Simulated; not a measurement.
# ClGeHO: a spread of methods and bases

How do the results and run time of ClGeHO respond when the settings are drawn wide?

Program: an electronic-structure code, Gaussian basis. Level of theory: the settings change from run to run. These are calculated values, not measurements.

### Step 1. The relaxed structure

The structure was relaxed beforehand with PBE0-D4 in a triple-zeta def2 set.

SMILES `[OH][Ge][Cl]`, 4 atoms, charge 0, spin multiplicity 1.

Atoms are counted from 1 here; the program's logs count them from 0.

Bond lengths: O1–Ge2 1.772 Å, O1–H4 0.963 Å, Ge2–Cl3 2.212 Å. Angles: Ge2–O1–H4 115.0°, O1–Ge2–Cl3 98.5°.

Geometry (Å):

```xyz
4

O    -0.86094    0.57678   -0.47377
Ge   -0.60389   -0.62228    0.80473
Cl    1.58542   -0.86025    0.59432
H    -0.06499    0.84555   -0.94549
```

### Step 2. LC-wPBE/6-31G

Contents of in.yaml:

```yaml
crystal:
  periodic: [false, false, false]
  atoms:
    - {symbol: O, position_ang: [-0.860939, 0.576776, -0.473766]}
    - {symbol: Ge, position_ang: [-0.603889, -0.622276, 0.804729]}
    - {symbol: Cl, position_ang: [1.585416, -0.860249, 0.594325]}
    - {symbol: H, position_ang: [-0.064987, 0.845550, -0.945488]}
basis:
  gaussian: {orbitals: 6-31G}
hamiltonian: {xc: {name: LC-wPBE}}
output: {forces: true}
```

Started as:

```console
$ dft run in.yaml --threads 2 --pin off --events-out ev --progress --plain --max-ram 32768MiB --backend cpu
```

Log:

```text
Functional definition: LC-wPBE
  name "LC-wPBE"
  cite "Vydrov & Scuseria, J. Chem. Phys. 125, 234109 (2006) doi:10.1063/1.2409292"
  cite "Heyd & Scuseria, J. Chem. Phys. 120, 7274 (2004) doi:10.1063/1.1668634"
  cite "Ernzerhof & Perdew, J. Chem. Phys. 109, 3313 (1998) doi:10.1063/1.476928"
  cite "Perdew, Burke & Ernzerhof, Phys. Rev. Lett. 77, 3865 (1996) doi:10.1103/PhysRevLett.77.3865"
  parent pbe
  parameter omega = 0.4/bohr
  exchange = pbe_x_sr(omega) + exact_x_lr(omega)
  correlation = pbe_c
501 factors; integrals over basis functions are off by at most 3.7e-4 eV
184 factors; integrals over basis functions are off by at most 8.1e-5 eV
mean field evaluation 1: about -71077.7352 eV, gradient 4.7e1 eV
mean field evaluation 2: about -71074.5208 eV, gradient 6.6e1 eV
mean field evaluation 4: about -71082.1028 eV, gradient 1.6e0 eV
mean field evaluation 8: about -71082.1100 eV, gradient 1.4e-1 eV
mean field evaluation 16: about -71082.1101 eV, gradient 4.9e-5 eV
mean field -71082.11005346 eV, -2612.2193632799 hartree, gradient 4.9e-5 eV, S^2 0.000000; 0 other end points of the search recorded, 0 dependent functions left out
the calculation of the forces begins
reference -71082.11005346 eV, -2612.2193632801 hartree; 29, 29 occupied and 24, 24 virtual orbitals, 501 factors
Total energy: -71082.11005346 eV, -2612.2193632801 hartree
Atom 0 at    -0.860939     0.576776    -0.473766 Å, force     0.275996    -0.455185     0.446783 eV/Å
Atom 1 at    -0.603889    -0.622276     0.804729 Å, force    -1.557374    -0.098575     0.447597 eV/Å
Atom 2 at     1.585416    -0.860249     0.594325 Å, force     1.093845    -0.042131    -0.190501 eV/Å
Atom 3 at    -0.064987     0.845550    -0.945488 Å, force     0.187532     0.595891    -0.703879 eV/Å
Dipole moment:    -0.266630     0.033585     0.020569 e Å
```

It took 2.8 s on 2 threads, shared host.

Largest force 1.623 eV/Å, dipole 1.29 D.

### Step 3. B2PLYP/6-31G

This run has coordinates scaled by 1.12, finite nuclei.

Contents of in.yaml:

```yaml
crystal:
  periodic: [false, false, false]
  atoms:
    - {symbol: O, position_ang: [-0.964251, 0.645989, -0.530618]}
    - {symbol: Ge, position_ang: [-0.676356, -0.696949, 0.901297]}
    - {symbol: Cl, position_ang: [1.775666, -0.963479, 0.665644]}
    - {symbol: H, position_ang: [-0.072786, 0.947015, -1.058947]}
basis:
  gaussian: {orbitals: 6-31G, nuclear_model: gaussian}
hamiltonian: {xc: {name: B2PLYP}}
output: {forces: true}
```

Same command.

Log:

```text
Functional definition: B2PLYP
  name "B2PLYP"
  cite "Grimme, J. Chem. Phys. 124, 034108 (2006) doi:10.1063/1.2148954"
  cite "Becke, Phys. Rev. A 38, 3098 (1988) doi:10.1103/PhysRevA.38.3098"
  cite "Lee, Yang & Parr, Phys. Rev. B 37, 785 (1988) doi:10.1103/PhysRevB.37.785"
  parameter a = 0.53
  parameter c = 0.27
  exchange = (1 - a)*b88_x + a*exact_x
  correlation = (1 - c)*lyp_c + c*(mp2_os + mp2_ss)
497 factors; integrals over basis functions are off by at most 4.2e-4 eV
mean field evaluation 1: about -71068.4258 eV, gradient 4.7e1 eV
mean field evaluation 2: about -71068.4456 eV, gradient 4.7e1 eV
mean field evaluation 4: about -71073.1592 eV, gradient 9.9e0 eV
mean field evaluation 8: about -71073.4769 eV, gradient 5.4e-1 eV
mean field evaluation 16: about -71073.4786 eV, gradient 1.2e-4 eV
mean field -71073.47863623 eV, -2611.9021645474 hartree, gradient 3.7e-6 eV, S^2 0.000000; 0 other end points of the search recorded, 0 dependent functions left out
15 core orbitals not correlated: weight in the atoms' cores, before any rotation towards them, 1.000 or more for the frozen orbitals, at most 0.000 for the correlated occupied ones
reference -71073.47876889 eV, -2611.9021694225 hartree; 14, 14 occupied and 24, 24 virtual orbitals, 497 factors
second order -13.25395827 eV of doubles, -0.00000000 eV of singles
the calculation of the forces begins
Total energy: -71077.05733762 eV, -2612.0336793978 hartree
Atom 0 at    -0.964251     0.645989    -0.530618 Å, force     3.013418    -1.014828     0.475761 eV/Å
Atom 1 at    -0.676356    -0.696949     0.901297 Å, force     0.695549     1.753083    -2.101859 eV/Å
Atom 2 at     1.775666    -0.963479     0.665644 Å, force    -1.135771     0.147547     0.082386 eV/Å
Atom 3 at    -0.072786     0.947015    -1.058947 Å, force    -2.573196    -0.885802     1.543712 eV/Å
Dipole moment:    -0.496724    -0.022677     0.133121 e Å
```

It took 5.5 s on 2 threads, shared host.

Largest force 3.215 eV/Å, dipole 2.47 D.

### Step 4. LC-wPBE/aug-cc-pVTZ

Contents of in.yaml:

```yaml
crystal:
  periodic: [false, false, false]
  atoms:
    - {symbol: O, position_ang: [-0.860939, 0.576776, -0.473766]}
    - {symbol: Ge, position_ang: [-0.603889, -0.622276, 0.804729]}
    - {symbol: Cl, position_ang: [1.585416, -0.860249, 0.594325]}
    - {symbol: H, position_ang: [-0.064987, 0.845550, -0.945488]}
basis:
  gaussian: {orbitals: aug-cc-pVTZ}
hamiltonian: {xc: {name: LC-wPBE}}
output: {forces: true}
```

Launched as before.

Log:

```text
Functional definition: LC-wPBE
  name "LC-wPBE"
  cite "Vydrov & Scuseria, J. Chem. Phys. 125, 234109 (2006) doi:10.1063/1.2409292"
  cite "Heyd & Scuseria, J. Chem. Phys. 120, 7274 (2004) doi:10.1063/1.1668634"
  cite "Ernzerhof & Perdew, J. Chem. Phys. 109, 3313 (1998) doi:10.1063/1.476928"
  cite "Perdew, Burke & Ernzerhof, Phys. Rev. Lett. 77, 3865 (1996) doi:10.1103/PhysRevLett.77.3865"
  parent pbe
  parameter omega = 0.4/bohr
  exchange = pbe_x_sr(omega) + exact_x_lr(omega)
  correlation = pbe_c
1062 factors; their error is unknown
362 factors; integrals over basis functions are off by at most 6.7e-5 eV
mean field evaluation 1: about -71091.0604 eV, gradient 5.7e1 eV
mean field evaluation 2: about -71086.1437 eV, gradient 7.9e1 eV
mean field evaluation 4: about -71096.3649 eV, gradient 2.4e0 eV
mean field evaluation 8: about -71096.3816 eV, gradient 2.2e-1 eV
mean field evaluation 16: about -71096.3561 eV, gradient 1.0e-4 eV
mean field -71096.35607081 eV, -2612.7428947611 hartree, gradient 3.0e-5 eV, S^2 0.000000; 0 other end points of the search recorded, 0 dependent functions left out
the calculation of the forces begins
reference -71096.35607081 eV, -2612.7428947614 hartree; 29, 29 occupied and 149, 149 virtual orbitals, 1062 factors
Total energy: -71096.35607081 eV, -2612.7428947614 hartree
Atom 0 at    -0.860939     0.576776    -0.473766 Å, force     0.172560    -0.223235     0.211119 eV/Å
Atom 1 at    -0.603889    -0.622276     0.804729 Å, force     0.135445     0.176933    -0.226372 eV/Å
Atom 2 at     1.585416    -0.860249     0.594325 Å, force    -0.237971     0.047507    -0.001166 eV/Å
Atom 3 at    -0.064987     0.845550    -0.945488 Å, force    -0.070034    -0.001206     0.016419 eV/Å
Dipole moment:    -0.175463     0.009064     0.028046 e Å
```

Run time: 7 s. Hardware: 2 threads, shared host.

Largest force 0.352 eV/Å, dipole 0.85 D.

### Step 5. SPW92/def2-SVPD

Set apart from the defaults: a point charge of 0.50 e beside it, relativity set to scalar.

in.yaml: that of step 4 with these lines changed.

```diff
@@ -8,4 +8,4 @@
 basis:
-  gaussian: {orbitals: aug-cc-pVTZ}
-hamiltonian: {xc: {name: LC-wPBE}}
+  gaussian: {orbitals: def2-SVPD, point_charges: [{charge: 0.50, position_ang: [5.010, 0.492, 0.966]}]}
+hamiltonian: {xc: {name: SPW92}, pseudopotentials: {relativity: scalar}}
 output: {forces: true}
```

Same command.

Log:

```text
Functional definition: SPW92
  name "SPW92"
  cite "Dirac, Proc. Camb. Phil. Soc. 26, 376 (1930) doi:10.1017/S0305004100016108"
  cite "Slater, Phys. Rev. 81, 385 (1951) doi:10.1103/PhysRev.81.385"
  cite "Perdew & Wang, Phys. Rev. B 45, 13244 (1992) doi:10.1103/PhysRevB.45.13244"
  exchange = slater_x
  correlation = pw_c
934 factors; their error is unknown
mean field evaluation 1: about -71446.9145 eV, gradient 6.5e1 eV
mean field evaluation 2: about -71342.6032 eV, gradient 2.0e2 eV
mean field evaluation 4: about -71453.1342 eV, gradient 2.3e1 eV
mean field evaluation 8: about -71454.5537 eV, gradient 1.4e-1 eV
mean field evaluation 16: about -71454.5240 eV, gradient 3.5e-4 eV
mean field -71454.52398914 eV, -2625.9053229851 hartree, gradient 4.5e-5 eV, S^2 0.000000; 0 other end points of the search recorded, 0 dependent functions left out
the calculation of the forces begins
reference -71454.52402613 eV, -2625.9053243442 hartree; 29, 29 occupied and 67, 67 virtual orbitals, 934 factors
Total energy: -71454.52402613 eV, -2625.9053243442 hartree
Relativity: scalar
Atom 0 at    -0.860939     0.576776    -0.473766 Å, force    -0.564754    -0.212487     0.386766 eV/Å
Atom 1 at    -0.603889    -0.622276     0.804729 Å, force    -0.530154    -0.049504     0.156500 eV/Å
Atom 2 at     1.585416    -0.860249     0.594325 Å, force     0.530225     0.022517    -0.065578 eV/Å
Atom 3 at    -0.064987     0.845550    -0.945488 Å, force     0.640400     0.275078    -0.473323 eV/Å
Dipole moment:    -0.381742    -0.016056     0.019734 e Å
```

It took 2.1 s on 2 threads, shared host.

Largest force 0.843 eV/Å, dipole 1.84 D.

### Step 6. wB97X-V/ANO-RCC-VTZP

Options: atoms shaken by 0.08 Å.

Contents of in.yaml:

```yaml
crystal:
  periodic: [false, false, false]
  atoms:
    - {symbol: O, position_ang: [-0.903154, 0.665203, -0.495625]}
    - {symbol: Ge, position_ang: [-0.674879, -0.592512, 0.737908]}
    - {symbol: Cl, position_ang: [1.607957, -0.842307, 0.627561]}
    - {symbol: H, position_ang: [-0.237015, 0.839559, -0.847163]}
basis:
  gaussian: {orbitals: ANO-RCC-VTZP}
hamiltonian: {xc: {name: wB97X-V}}
output: {forces: true}
```

The command is unchanged.

Log:

```text
Functional definition: wB97X-V
  name "wB97X-V"
  cite "Mardirossian & Head-Gordon, Phys. Chem. Chem. Phys. 16, 9904 (2014) doi:10.1039/C3CP54374A"
  cite "Becke, J. Chem. Phys. 107, 8554 (1997) doi:10.1063/1.475007"
  cite "Vydrov & Van Voorhis, J. Chem. Phys. 133, 244103 (2010) doi:10.1063/1.3521275"
  parameter omega = 0.3/bohr
  parameter cx = 0.167
  parameter cx1 = 0.603
  parameter cx2 = 1.194
  parameter css0 = 0.556
  parameter css1 = -0.257
  parameter cos0 = 1.219
  parameter cos1 = -1.850
  parameter b = 6.0
  parameter c = 0.01
  exchange = spin_sum(e_x_unif_sr(omega)*poly(b97_u_x, 1 - cx, cx1, cx2)) + cx*exact_x_sr(omega) + exact_x_lr(omega)
  correlation = spin_sum(e_c_pw_same_spin*poly(b97_u_same, css0, css1))
      + integral(e_c_pw_opposite_spin*poly(b97_u_opposite, cos0, cos1)) + vv10(b, c)
1083 factors; their error is unknown
208 factors; integrals over basis functions are off by at most 2.5e-5 eV
mean field evaluation 1: about -71726.5658 eV, gradient 5.9e1 eV
mean field evaluation 2: about -71720.8363 eV, gradient 8.4e1 eV
mean field evaluation 4: about -71732.4926 eV, gradient 2.7e0 eV
mean field evaluation 8: about -71732.6777 eV, gradient 2.5e-1 eV
mean field evaluation 16: about -71732.6778 eV, gradient 1.9e-5 eV
mean field -71732.67782244 eV, -2636.1272878192 hartree, gradient 1.9e-5 eV, S^2 0.000000; 0 other end points of the search recorded, 0 dependent functions left out
the calculation of the forces begins
reference -71732.67781998 eV, -2636.1272877289 hartree; 29, 29 occupied and 92, 92 virtual orbitals, 1083 factors
Total energy: -71732.67781998 eV, -2636.1272877289 hartree
Relativity: scalar
Atom 0 at    -0.903154     0.665203    -0.495625 Å, force   -16.706877    -5.001103     9.375662 eV/Å
Atom 1 at    -0.674879    -0.592512     0.737908 Å, force     0.583282    -0.094478     0.068858 eV/Å
Atom 2 at     1.607957    -0.842307     0.627561 Å, force    -0.990765     0.201184    -0.072640 eV/Å
Atom 3 at    -0.237015     0.839559    -0.847163 Å, force    17.114361     4.894397    -9.371880 eV/Å
Dipole moment:    -0.335058    -0.033342     0.062332 e Å
```

Wall time 19 s (2 threads, shared host).

Largest force 20.117 eV/Å, dipole 1.64 D.

(Part 1 of 2 ends here.)
